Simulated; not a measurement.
# Al5W: the cost of one run

Computed with an electronic-structure code (DFT PBE, scalar-relativistic, plane waves, PAW, unless a step's input says otherwise).

## Step 1: The system as given

The structure is hexagonal, space group P6_322 (No. 182). The conventional cell has a = 4.864 Å, b = 4.864 Å, c = 8.832 Å, α = 90.00°, β = 90.00°, γ = 120.00°. Al (site symmetry 32) has 9 Al at 2.75 to 2.81 Å and 3 W at 2.81 Å in its first shell of neighbours. Al (site symmetry 32) is surrounded by 9 Al at 2.73 to 2.81 Å and 3 W at 2.81 Å. Around Al (site symmetry 2) lie 10 Al at 2.73 to 2.84 Å and 2 W at 2.73 Å. W (site symmetry 32) is surrounded by 12 Al at 2.73 to 2.81 Å.

As a file:

```xyz
12
Lattice="4.8637 0.0000 0.0000 -2.4319 4.2121 0.0000 0.0000 0.0000 8.8322" Properties=species:S:1:pos:R:3 pbc="T T T"
Al    0.0000    0.0000    6.6241
Al    0.0000    0.0000    2.2080
Al    0.0000    2.8081    6.6241
Al    2.4319    1.4040    2.2080
Al    0.8207    1.4215    0.0000
Al   -0.8207    1.4215    4.4161
Al    1.6414    0.0000    4.4161
Al    3.2223    0.0000    0.0000
Al   -1.6111    2.7906    0.0000
Al    1.6111    2.7906    4.4161
W     0.0000    2.8081    2.2080
W     2.4319    1.4040    6.6241
```

The start is a polymorph listed in a database, not an invented cell.

## Step 2: Probe: one point on a coarse mesh

The input, input.yaml:

```yaml
crystal:
  lattice:
    - [4.86370987, 0.0, 0.0]
    - [-2.43185493, 4.2120963, 0.0]
    - [0.0, 0.0, 8.83217335]
  atoms:
    - { symbol: Al, position: [0.0, 0.0, 0.75] }
    - { symbol: Al, position: [0.0, 0.0, 0.25] }
    - { symbol: Al, position: [0.33333333, 0.66666667, 0.75] }
    - { symbol: Al, position: [0.66666667, 0.33333333, 0.25] }
    - { symbol: Al, position: [0.3374874, 0.3374874, 0.0] }
    - { symbol: Al, position: [0.0, 0.3374874, 0.5] }
    - { symbol: Al, position: [0.3374874, 0.0, 0.5] }
    - { symbol: Al, position: [0.6625126, 0.0, 0.0] }
    - { symbol: Al, position: [0.0, 0.6625126, 0.0] }
    - { symbol: Al, position: [0.6625126, 0.6625126, 0.5] }
    - { symbol: W, position: [0.33333333, 0.66666667, 0.25] }
    - { symbol: W, position: [0.66666667, 0.33333333, 0.75] }
basis:
  ecutwfc: 420
kpoints:
  mp_grid: { grid: [6, 6, 2] }
hamiltonian:
  xc: pbe
scf:
  occupations: { method: gaussian, width: 0.1 }
  lower_state_search: "off"
output:
  forces: true
  stress: true
  eigenvalues: true
```

Started as:

```
> dft run input.yaml --threads 1 --pin off --max-ram 2560MiB --backend cpu --events-out ev --progress --plain --runs-dir out
```

**Question.** How long does this run take on 1 thread of Intel Xeon Platinum 8259CL at 2.50GHz (Skylake/Cascade Lake), shared host, and how much memory does it need?

About 7.2 s, with a peak of 0.45 GiB.
